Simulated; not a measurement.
# FeSi (iron monosilicide): relaxing the atoms and phonons

The task, for FeSi (iron monosilicide): 2 runs in a chain (relaxing the atoms and phonons).

Program: an electronic-structure code. Level of theory: DFT LDA, scalar-relativistic, plane waves, PAW. These are calculated values, not measurements.

**Experimental background.**

“Optical phonons in the reflectivity spectrum of FeSi”, 1997, arxiv:cond-mat/9706155 reports, for a bulk crystal of FeSi at 4 K: infrared line 207 cm⁻¹.

How close the calculation comes is told below.

### Step 1. Starting point

Symmetry: P2_13, No. 198, cubic system. Conventional cell: a = 4.488 Å, b = 4.488 Å, c = 4.488 Å, α = 90.00°, β = 90.00°, γ = 90.00°. Around Fe (site symmetry 3) lie 7 Si at 2.29 to 2.52 Å. Si (site symmetry 3) has 7 Fe at 2.29 to 2.52 Å in its first shell of neighbours.

Coordinates:

```cif
data_structure
_symmetry_space_group_name_H-M 'P 1'
_symmetry_Int_Tables_number 1
_cell_length_a 4.4880
_cell_length_b 4.4880
_cell_length_c 4.4880
_cell_angle_alpha 90.000
_cell_angle_beta 90.000
_cell_angle_gamma 90.000
_cell_volume 90.40
loop_
_atom_site_label
_atom_site_type_symbol
_atom_site_fract_x
_atom_site_fract_y
_atom_site_fract_z
_atom_site_occupancy
Fe1 Fe 0.13652 0.13652 0.13652 1
Fe2 Fe 0.36348 0.86348 0.63652 1
Fe3 Fe 0.63652 0.36348 0.86348 1
Fe4 Fe 0.86348 0.63652 0.36348 1
Si1 Si 0.84240 0.84240 0.84240 1
Si2 Si 0.65760 0.15760 0.34240 1
Si3 Si 0.34240 0.65760 0.15760 1
Si4 Si 0.15760 0.34240 0.65760 1
```

### Step 2. Relaxing the atoms: FeSi (iron monosilicide), no spin

The input, input.yaml:

```yaml
crystal:
  lattice:
    - [4.488, 0.0, 0.0]
    - [0.0, 4.488, 0.0]
    - [0.0, 0.0, 4.488]
  atoms:
    - { symbol: Fe, position: [0.13652, 0.13652, 0.13652] }
    - { symbol: Fe, position: [0.36348, 0.86348, 0.63652] }
    - { symbol: Fe, position: [0.63652, 0.36348, 0.86348] }
    - { symbol: Fe, position: [0.86348, 0.63652, 0.36348] }
    - { symbol: Si, position: [0.8424, 0.8424, 0.8424] }
    - { symbol: Si, position: [0.6576, 0.1576, 0.3424] }
    - { symbol: Si, position: [0.3424, 0.6576, 0.1576] }
    - { symbol: Si, position: [0.1576, 0.3424, 0.6576] }
scf:
  occupations: { method: gaussian, width: 0.05 }
output:
  forces: true
  stress: true
  eigenvalues: true
  write_density: true
  write_potential: true
  elf: true
  volumetric_format: npy
hamiltonian:
  xc: lda
kpoints:
  mp_grid: { grid: [8, 8, 8] }
basis:
  ecutwfc: 520
relax:
  f_tol: 0.003
  max_steps: 60
```

Command:

```bash
dft run input.yaml --threads 8 --pin off --max-ram 20480MiB --backend cpu --events-out ev --progress --plain --runs-dir out
```

Output:

```text
Warning: output.stress: scf.convergence.dr2_threshold = 9e-9 eV (the default of a walk held to its f_tol) is looser than the 8e-10 eV advised for a printed stress (1e-10 eV for each atom of the cell: 8). What an SCF threshold leaves in a stress goes as its square root, and in the free energy as the threshold itself, and one threshold admits the most on a small cell: of the crystals measured, under no hybrid functional and no lock of the moments, on runs that ended without the residual-converged pass, on stresses that held no estimate of that error, the worst erred by over 100 MPa in a component at 1e-7 eV an atom and by under 5 at 1e-10. Every solve of this run answers to scf.convergence.dr2_threshold, and the tensor of one is reported: a single SCF on the reported geometry and on this run's grids (its basis.xc_grid and basis.ecutrho_ratio typed), with scf.convergence.dr2_threshold at 8e-10 eV or tighter, prints it and tightens no other solve. Else set scf.convergence.dr2_threshold to 8e-10 eV or tighter. The threshold is an SCF's pass mark: one that does not reach it within its budget of iterations ends unconverged, or closes short of it on a stop that the run arms, and scf.convergence.dr2_threshold's page says what that costs each kind of run
Warning: RAYON_NUM_THREADS=8 ignored (pool sized by the plan → 8); use --threads N
Engine: dft, x86_64-unknown-linux-gnu
Pseudopotentials: kind: paw
Pseudopotential: Fe, paw, valence charge 16, recommended cutoff 420 eV (normal), Fe.paw
Pseudopotential: Si, paw, valence charge 4, recommended cutoff 420 eV (normal), Si.paw
Functional definition: SPW92
  exchange = slater_x
  correlation = pw_c
Crystal: 8 atoms, lattice volume = 90.398 Å³
Basis set: ecut = 520 eV, 2469 PW (Γ)
Bands: 48, of which v1, the nominal top of the filled ones, is band 40 counted from 1 (39 counted from 0)
Symmetry: 12 space group operations
Space group: P213 (ITA 198), of the structure as read, at distance tolerance 4.5e-5 Å
k-points: 45 of 512 (time reversal used)
Non-local potential: Fe, projectors of the file, l = 0: 3, l = 1: 2, l = 2: 3, l = 3: 1
Non-local potential: Si, projectors of the file, l = 0: 2, l = 1: 2, l = 2: 2
PAW form: soft (Blöchl's): semilocal exchange-correlation on the pseudo side does not see the compensation charge
PAW frozen core: Fe, regenerated for the run's functional, and the local potential with it (the file was generated under x = pbe(κ = 0.804, μ = 0.2195149727645171), c = pbe(β = 0.06672455060314922))
PAW frozen core: Si, regenerated for the run's functional, and the local potential with it (the file was generated under x = pbe(κ = 0.804, μ = 0.2195149727645171), c = pbe(β = 0.06672455060314922))
PAW one-centre angular grid: Fe, 590 points (default); XC on 64 Gauss nodes
PAW one-centre angular grid: Si, 110 points (default); XC on 64 Gauss nodes
Initial density: superposition of atomic densities (neutral atoms: chi_scale 0, normalization atom), corrected by the library's trained network
Initial wavefunctions: pseudopotential atomic-orbital guess
Functional: x = slater, c = lda
SCF iter   1: F=—  HF=-20119.613475 eV  |F-HF|=—  |Δ(HF+E_count)|=         —  Δρ=1.34e-2  dr2=5.61e-2  ethr=1.77e-3  ⟨swp⟩=6.4  Hψ=8276  notcnv=0  defer=2
preconditioner: auto → Resta (q_TF=auto, 2.673 Å⁻¹)  ε∞=24.1  [insulator: Δε(μ)=0.138 eV  Ē_g=5.627 eV  σ=0.050 eV  W_gap=0.95  n_scr=26 (ndim 8)  ℏωp=27.1 eV  f_vac=0.000  D(μ)=0.97/eV (n_scr^D=0)  ε∞_Penn≈24.1]
SCF iter   2: F=—  HF=-20119.595058 eV  |F-HF|=—  |Δ(HF+E_count)|=   1.84e-2  Δρ=5.13e-3  dr2=1.08e-2  ethr=7.01e-5  ⟨swp⟩=3.0  Hψ=4532  notcnv=0  defer=116
SCF iter   3: F=—  HF=-20119.591959 eV  |F-HF|=—  |Δ(HF+E_count)|=   3.10e-3  Δρ=1.31e-3  dr2=1.13e-3  ethr=1.35e-5  ⟨swp⟩=2.3  Hψ=3851  notcnv=0  defer=116
SCF iter   4: F=—  HF=-20119.591633 eV  |F-HF|=—  |Δ(HF+E_count)|=   3.27e-4  Δρ=2.00e-4  dr2=2.79e-5  ethr=1.41e-6  ⟨swp⟩=2.3  Hψ=2881  notcnv=0  defer=116
SCF iter   5: F=—  HF=-20119.591604 eV  |F-HF|=—  |Δ(HF+E_count)|=   2.92e-5  Δρ=6.55e-5  dr2=2.30e-6  ethr=3.48e-8  ⟨swp⟩=2.0  Hψ=3124  notcnv=0  defer=116
SCF iter   6: F=-20119.591603 eV  HF=-20119.591603 eV  |F-HF|=1.19e-7  |Δ(HF+E_count)|=   5.90e-7  Δρ=1.83e-5  dr2=1.82e-7  ethr=2.81e-10  ⟨swp⟩=12.8  Hψ=18948  notcnv=0
SCF 1 converged in 6 iterations: F = -20119.591603 eV  dr2 = 1.82e-7
relax step   1: F+E_penalty+E_count = -20119.59160279 eV  Δ(F+E_penalty+E_count) = +0.000e0 eV  max|allowed force component| = 1.837e-1 eV/Å  Δτ_max = 0.0000 Å  (6 SCF iters, dr2 threshold 2.25e-7 eV, accepted)
Initial density: handed on by an earlier stage of this run
Initial wavefunctions: those handed on with the density
iter 1 solved again at ethr=3.07e-6 eV; its pass at ethr=3.10e-3 eV (dr2=2.46e-3 eV) is discarded
SCF iter   1: F=—  HF=-20119.609758 eV  |F-HF|=—  |Δ(HF+E_count)|=         —  Δρ=2.72e-3  dr2=2.47e-3  ethr=3.07e-6  ⟨swp⟩=2.0  Hψ=6341  notcnv=0  defer=112
preconditioner: auto → Resta (q_TF=auto, 2.673 Å⁻¹)  ε∞=24.2  [insulator: Δε(μ)=0.125 eV  Ē_g=5.621 eV  σ=0.050 eV  W_gap=0.92  n_scr=26 (ndim 8)  ℏωp=27.1 eV  f_vac=0.000  D(μ)=1.35/eV (n_scr^D=6)  ε∞_Penn≈24.2]
SCF iter   2: F=—  HF=-20119.609221 eV  |F-HF|=—  |Δ(HF+E_count)|=   5.38e-4  Δρ=1.42e-3  dr2=8.33e-4  ethr=3.07e-6  ⟨swp⟩=1.0  Hψ=2046  notcnv=0  defer=112
SCF iter   3: F=—  HF=-20119.608983 eV  |F-HF|=—  |Δ(HF+E_count)|=   2.37e-4  Δρ=1.21e-4  dr2=1.52e-5  ethr=1.04e-6  ⟨swp⟩=2.0  Hψ=2944  notcnv=0  defer=112
iter 4 did not close the SCF: its close was put off for the readings that it lacked (scf_convergence_deferred on its scf_iter line)
SCF iter   4: F=-20119.608977 eV  HF=-20119.608978 eV  |F-HF|=1.51e-6  |Δ(HF+E_count)|=   4.98e-6  Δρ=5.82e-5  dr2=1.86e-6  ethr=1.90e-8  ⟨swp⟩=2.0  Hψ=3126  notcnv=0  defer=112
iter 5 did not close the SCF: its close was put off for the readings that it lacked (scf_convergence_deferred on its scf_iter line)
SCF iter   5: F=-20119.608978 eV  HF=-20119.608978 eV  |F-HF|=7.87e-8  |Δ(HF+E_count)|=   2.26e-7  Δρ=1.72e-5  dr2=1.47e-7  ethr=2.33e-9  ⟨swp⟩=2.1  Hψ=2891  notcnv=0  defer=112
SCF iter   6: F=-20119.608978 eV  HF=-20119.608978 eV  |F-HF|=5.74e-9  |Δ(HF+E_count)|=   2.08e-8  Δρ=4.74e-6  dr2=9.27e-9  ethr=1.84e-10  ⟨swp⟩=11.0  Hψ=14590  notcnv=0
SCF 2 converged in 6 iterations: F = -20119.608978 eV  dr2 = 9.27e-9
relax step   2: F+E_penalty+E_count = -20119.60897811 eV  Δ(F+E_penalty+E_count) = -1.738e-2 eV  max|allowed force component| = 1.269e-1 eV/Å  Δτ_max = 0.0089 Å  (6 SCF iters, dr2 threshold 2.11e-6 eV, accepted)
SCF iter   1: F=—  HF=-20119.632130 eV  |F-HF|=—  |Δ(HF+E_count)|=         —  Δρ=7.64e-3  dr2=1.79e-2  ethr=2.04e-4  ⟨swp⟩=3.8  Hψ=4679  notcnv=0  defer=114
preconditioner: auto → Resta (q_TF=auto, 2.673 Å⁻¹)  ε∞=24.0  [insulator: Δε(μ)=0.159 eV  Ē_g=5.643 eV  σ=0.050 eV  W_gap=0.98  n_scr=26 (ndim 8)  ℏωp=27.1 eV  f_vac=0.000  D(μ)=0.48/eV (n_scr^D=0)  ε∞_Penn≈24.0]
SCF iter   2: F=—  HF=-20119.628210 eV  |F-HF|=—  |Δ(HF+E_count)|=   3.92e-3  Δρ=3.95e-3  dr2=5.91e-3  ethr=2.24e-5  ⟨swp⟩=1.0  Hψ=2520  notcnv=0  defer=114
SCF iter   3: F=—  HF=-20119.626479 eV  |F-HF|=—  |Δ(HF+E_count)|=   1.73e-3  Δρ=3.23e-4  dr2=1.21e-4  ethr=7.39e-6  ⟨swp⟩=2.0  Hψ=2870  notcnv=0  defer=114
SCF iter   4: F=—  HF=-20119.626427 eV  |F-HF|=—  |Δ(HF+E_count)|=   5.21e-5  Δρ=1.11e-4  dr2=5.56e-6  ethr=1.52e-7  ⟨swp⟩=2.0  Hψ=3111  notcnv=0  defer=114
SCF iter   5: F=—  HF=-20119.626427 eV  |F-HF|=—  |Δ(HF+E_count)|=   1.20e-7  Δρ=4.29e-5  dr2=1.05e-6  ethr=6.94e-9  ⟨swp⟩=2.0  Hψ=3102  notcnv=0  defer=114
SCF iter   6: F=-20119.626426 eV  HF=-20119.626427 eV  |F-HF|=8.64e-8  |Δ(HF+E_count)|=   1.49e-7  Δρ=1.09e-5  dr2=8.03e-8  ethr=1.26e-9  ⟨swp⟩=13.9  Hψ=16415  notcnv=0
SCF 3 converged in 6 iterations: F = -20119.626426 eV  dr2 = 8.03e-8
  Residual-converged pass: ⟨swp⟩=1.0  Hψ=2340  notcnv=0  max |occ|·‖R‖ = 7.0e-9 eV (tolerance 1.0e-8 eV)  dr2=8.03e-8  dr2_onsite=3.67e-8  max |Δocc| = 1.2e-11
relax step   3: F+E_penalty+E_count = -20119.62642643 eV  Δ(F+E_penalty+E_count) = -1.745e-2 eV  max|allowed force component| = 1.039e-2 eV/Å  Δτ_max = 0.0252 Å  (6 SCF iters, dr2 threshold 1.01e-6 eV, accepted)
SCF iter   1: F=—  HF=-20119.626523 eV  |F-HF|=—  |Δ(HF+E_count)|=         —  Δρ=6.42e-4  dr2=1.18e-4  ethr=1.04e-6  ⟨swp⟩=2.0  Hψ=4103  notcnv=0  defer=96
preconditioner: auto → Resta (q_TF=auto, 2.673 Å⁻¹)  ε∞=24.1  [insulator: Δε(μ)=0.146 eV  Ē_g=5.635 eV  σ=0.050 eV  W_gap=0.96  n_scr=26 (ndim 8)  ℏωp=27.1 eV  f_vac=0.000  D(μ)=0.72/eV (n_scr^D=0)  ε∞_Penn≈24.1]
SCF iter   2: F=—  HF=-20119.626501 eV  |F-HF|=—  |Δ(HF+E_count)|=   2.20e-5  Δρ=3.32e-4  dr2=3.74e-5  ethr=1.48e-7  ⟨swp⟩=1.0  Hψ=2520  notcnv=0  defer=96
SCF iter   3: F=—  HF=-20119.626489 eV  |F-HF|=—  |Δ(HF+E_count)|=   1.21e-5  Δρ=3.37e-5  dr2=1.03e-6  ethr=4.67e-8  ⟨swp⟩=2.2  Hψ=3150  notcnv=0  defer=96
SCF iter   4: F=—  HF=-20119.626497 eV  |F-HF|=—  |Δ(HF+E_count)|=   7.98e-6  Δρ=1.52e-5  dr2=1.35e-7  ethr=1.29e-9  ⟨swp⟩=2.0  Hψ=3124  notcnv=0  defer=96
iter 5 did not close the SCF: its close was put off for the readings that it lacked (scf_convergence_deferred on its scf_iter line)
SCF iter   5: F=-20119.626496 eV  HF=-20119.626496 eV  |F-HF|=1.42e-9  |Δ(HF+E_count)|=   1.82e-8  Δρ=3.81e-6  dr2=5.97e-9  ethr=1.69e-10  ⟨swp⟩=2.0  Hψ=2779  notcnv=0  defer=96
SCF iter   6: F=-20119.626496 eV  HF=-20119.626496 eV  |F-HF|=1.96e-10  |Δ(HF+E_count)|=  3.27e-10  Δρ=8.65e-7  dr2=4.13e-10  ethr=7.46e-12  ⟨swp⟩=8.5  Hψ=13011  notcnv=0
SCF 4 converged in 6 iterations: F = -20119.626496 eV  dr2 = 4.13e-10
relax step   4: F+E_penalty+E_count = -20119.62649649 eV  Δ(F+E_penalty+E_count) = -7.006e-5 eV  max|allowed force component| = 1.684e-3 eV/Å  Δτ_max = 0.0021 Å  (6 SCF iters, accepted)
SCF converged after 6 iterations
Free energy (F): -20119.626496 eV
Harris-Foulkes:  -20119.626496 eV  (|F-HF|=1.96e-10)
Internal energy: -20119.625612 eV  (E = F + TS)
E sigma→0 (E₀):  -20119.626054 eV
Entropy (-TS):   -0.000884 eV (-0.111 meV/atom)
Fermi energy:    15.884436 eV
--- Per-component energies (eV) ---
  E_band       = -846.572663
  E_kinetic    = 1608.126837
  E_local      = -10668.447199  (includes V_loc(G=0)·N_el)
  E_nonlocal   = 974.301717
  E_hartree    = 4624.521131
  E_xc         = -703.452850
  E_vxc        = -815.550208  (∫ρ·V_xc dr)
  E_paw        = -7159.063314  (= ΣΔE_a)
  E_vpaw       = -1194.046192  (= ΣTr[D̂ρ^β])
  E_aug_tail   = 0.001184  (compensation charges beyond the density's cutoff)
  E_ewald      = -8797.556584
  E_core_change = 1.943466  (= ΣΔE_core)
  E_smearing   = -0.000884  (= −TS)
  E_closure    = 0.000000  (closes the sum)
  Σ components = -20119.626496   (vs F -20119.626496, Δ=0.00e0)
--- Forces (eV/Å), atoms counted from 1 ---
  atom   1  Fe    -0.00165640    -0.00165640    -0.00165640
  atom   2  Fe     0.00165640     0.00165640    -0.00165640
  atom   3  Fe    -0.00165640     0.00165640     0.00165640
  atom   4  Fe     0.00165640    -0.00165640     0.00165640
  atom   5  Si     0.00168446     0.00168446     0.00168446
  atom   6  Si    -0.00168446    -0.00168446     0.00168446
  atom   7  Si     0.00168446    -0.00168446    -0.00168446
  atom   8  Si    -0.00168446     0.00168446    -0.00168446
  max |Σ_I F_I| component: 1.20e-16 eV/Å
--- Stress (GPa, compression-positive) ---
      -16.631280       0.000000      -0.000000
        0.000000     -16.631280       0.000000
       -0.000000       0.000000     -16.631280
  P = ⅓ Tr σ = -16.6313 GPa (-166.313 kbar)
--- Band table (eV; the first three rows and the last of 45) ---
  k-point 0: bands = ["-70.0596", "-70.0416", "-70.0416", "-70.0416", "-36.7552", "-36.7552", "-36.7552", "-36.6969", "-36.4826", "-36.4826", "-36.4826", "-36.4281", "-36.4281", "-36.4084", "-36.4084", "-36.4084", "2.8415", "8.0999", "8.0999", "8.0999", "10.8985", "10.8985", "10.8985", "12.4964", "12.4964", "12.4964", "12.8786", "13.1181", "13.1181", "13.3941", "13.3941", "13.3941", "14.0178", "14.0178", "14.0178", "15.5525", "15.5525", "15.5525", "15.7874", "15.7874", "16.4424", "16.4424", "16.4424", "18.7630", "18.7630", "18.7630", "19.3697", "19.3697"]
  k-point 1: bands = ["-70.0591", "-70.0437", "-70.0415", "-70.0402", "-36.7603", "-36.7559", "-36.7479", "-36.6985", "-36.4912", "-36.4847", "-36.4718", "-36.4277", "-36.4259", "-36.4111", "-36.4101", "-36.4066", "2.9557", "7.3551", "8.1654", "8.6488", "10.4289", "10.9736", "11.4759", "11.9120", "12.2237", "12.8351", "13.0763", "13.1259", "13.2390", "13.3701", "13.4531", "13.4590", "13.8587", "13.9966", "14.2301", "15.4098", "15.4411", "15.7216", "15.7512", "15.7828", "16.2371", "16.3968", "16.7357", "18.3483", "18.4956", "18.8868", "18.9774", "19.5640"]
  k-point 2: bands = ["-70.0576", "-70.0463", "-70.0410", "-70.0395", "-36.7631", "-36.7577", "-36.7390", "-36.7032", "-36.4968", "-36.4896", "-36.4597", "-36.4269", "-36.4208", "-36.4148", "-36.4141", "-36.4062", "3.2944", "6.4341", "8.3568", "9.0733", "10.1670", "11.1431", "11.4055", "11.7608", "12.0612", "12.6207", "13.1933", "13.2870", "13.3913", "13.4540", "13.5033", "13.6035", "13.9056", "13.9612", "14.3365", "15.0960", "15.3866", "15.6602", "15.7738", "15.8018", "16.1027", "16.2711", "17.1821", "18.0456", "18.0971", "18.4725", "18.8376", "19.8620"]
  k-point 44: bands = ["-70.0461", "-70.0461", "-70.0461", "-70.0461", "-36.7421", "-36.7421", "-36.7421", "-36.7421", "-36.4766", "-36.4766", "-36.4766", "-36.4766", "-36.4047", "-36.4047", "-36.4047", "-36.4047", "6.9062", "6.9062", "6.9062", "6.9062", "9.4878", "9.4878", "9.4878", "9.4878", "13.2200", "13.2200", "13.2200", "13.2200", "13.3752", "13.3752", "13.3752", "13.3752", "15.0844", "15.0844", "15.0844", "15.0844", "15.2051", "15.2051", "15.2051", "15.2051", "16.2686", "16.2686", "16.2686", "16.2686", "21.2226", "21.2226", "21.2226", "21.2226"]
--- Relaxed structure (4 steps of the walk, 4 accepted, 0 SCFs on fresh bases) ---
  F+E_penalty+E_count = -20119.62649649 eV   max|allowed force component| = 1.684e-3 eV/Å
  atoms:
    - { symbol: Fe, position: [0.13241255823466938, 0.13241255823466938, 0.13241255823466938] }
    - { symbol: Fe, position: [0.3675874417653306, 0.8675874417653305, 0.6324125582346694] }
    - { symbol: Fe, position: [0.6324125582346694, 0.3675874417653306, 0.8675874417653305] }
    - { symbol: Fe, position: [0.8675874417653305, 0.6324125582346694, 0.3675874417653306] }
    - { symbol: Si, position: [0.8388291828133915, 0.8388291828133915, 0.8388291828133915] }
    - { symbol: Si, position: [0.6611708171866084, 0.1611708171866085, 0.3388291828133915] }
    - { symbol: Si, position: [0.3388291828133915, 0.6611708171866084, 0.1611708171866085] }
    - { symbol: Si, position: [0.1611708171866085, 0.3388291828133915, 0.6611708171866084] }
```

It took 9.9 s on 8 threads of Intel Xeon Platinum 8488C (Sapphire Rapids), shared host; peak memory 0.75 GiB.

The steps of the relaxation:

```csv
step,E - E(step 1) (eV/cell),largest force component (eV/Å)
1,0.0000,0.1837
2,-0.0174,0.1269
3,-0.0348,0.0104
4,-0.0349,0.0017
```

Step 1 is the start.

Density in a lattice plane of the grid's cell (edges 4.49 and 4.49 Å, at 0.132 of the third edge), which holds Fe and Si.

Values in e/Å³, 12 rows by 12 columns:
```
 0.39  0.54  0.56  0.39  0.26  0.22  0.24  0.33  0.38  0.33  0.31  0.32
 0.32  0.37  0.38  0.34  0.28  0.25  0.27  0.35  0.39  0.34  0.30  0.29
 0.29  0.36  0.41  0.41  0.36  0.30  0.28  0.30  0.31  0.29  0.25  0.25
 0.25  0.34  0.44  0.48  0.43  0.35  0.30  0.30  0.28  0.24  0.20  0.20
 0.21  0.30  0.40  0.45  0.41  0.36  0.35  0.36  0.33  0.27  0.20  0.18
 0.21  0.27  0.33  0.35  0.34  0.35  0.41  0.44  0.38  0.33  0.26  0.20
 0.25  0.28  0.31  0.30  0.29  0.35  0.43  0.32  0.20  0.27  0.35  0.28
 0.42  0.66  0.68  0.41  0.31  0.35  0.40  0.20  0.08  0.24  0.44  0.39
 1.29  5.48  5.95  1.69  0.43  0.35  0.40  0.31  0.22  0.36  0.49  0.52
 3.83 21.16 23.95  5.95  0.70  0.32  0.34  0.39  0.41  0.43  0.43  0.60
 3.29 18.35 21.21  5.48  0.64  0.27  0.27  0.32  0.35  0.34  0.34  0.52
 0.83  3.28  3.82  1.20  0.34  0.22  0.23  0.28  0.32  0.31  0.30  0.37
```
Columns run along the first of these edges and rows up along the second, over one cell in 12 and 12 even steps from the bottom left corner. Atoms in the plane (fractional): Fe at (0.13, 0.13), Si at (0.66, 0.34).

ELF in the same plane.

Ten even steps from '0' (0.15) to '9' (0.86):
```
000110000111000011234431
211111112211000001234443
433333333221000001234444
455555543321110011233444
456666553322211112222233
345677654222222222221112
245677653222334433211001
235677653222355554321001
235677653334566665431101
234566543345676654433211
223445444456664321234432
211122334466642110135553
100000013466531231136753
111110001367631111257752
134543100256652112367631
357875310146765444566421
369997420135666666665311
368997420023456665554201
146775310012333444443200
013332100011111122333310
```
Columns run along the first of these edges and rows up along the second, over one cell in 24 and 20 even steps from the bottom left corner. Atoms in the plane (fractional): Fe at (0.13, 0.13), Si at (0.66, 0.34).

Both are smooth fields of the valence electrons: close to the nuclei they are not physical.

Maxima of ELF outside the ion cores: 0.72 beside Si, off the lines to its neighbours, 0.9 Å from Si; 0.72 on the Si–Fe line, 0.9 Å from Si.

[end of part 1 of 2]
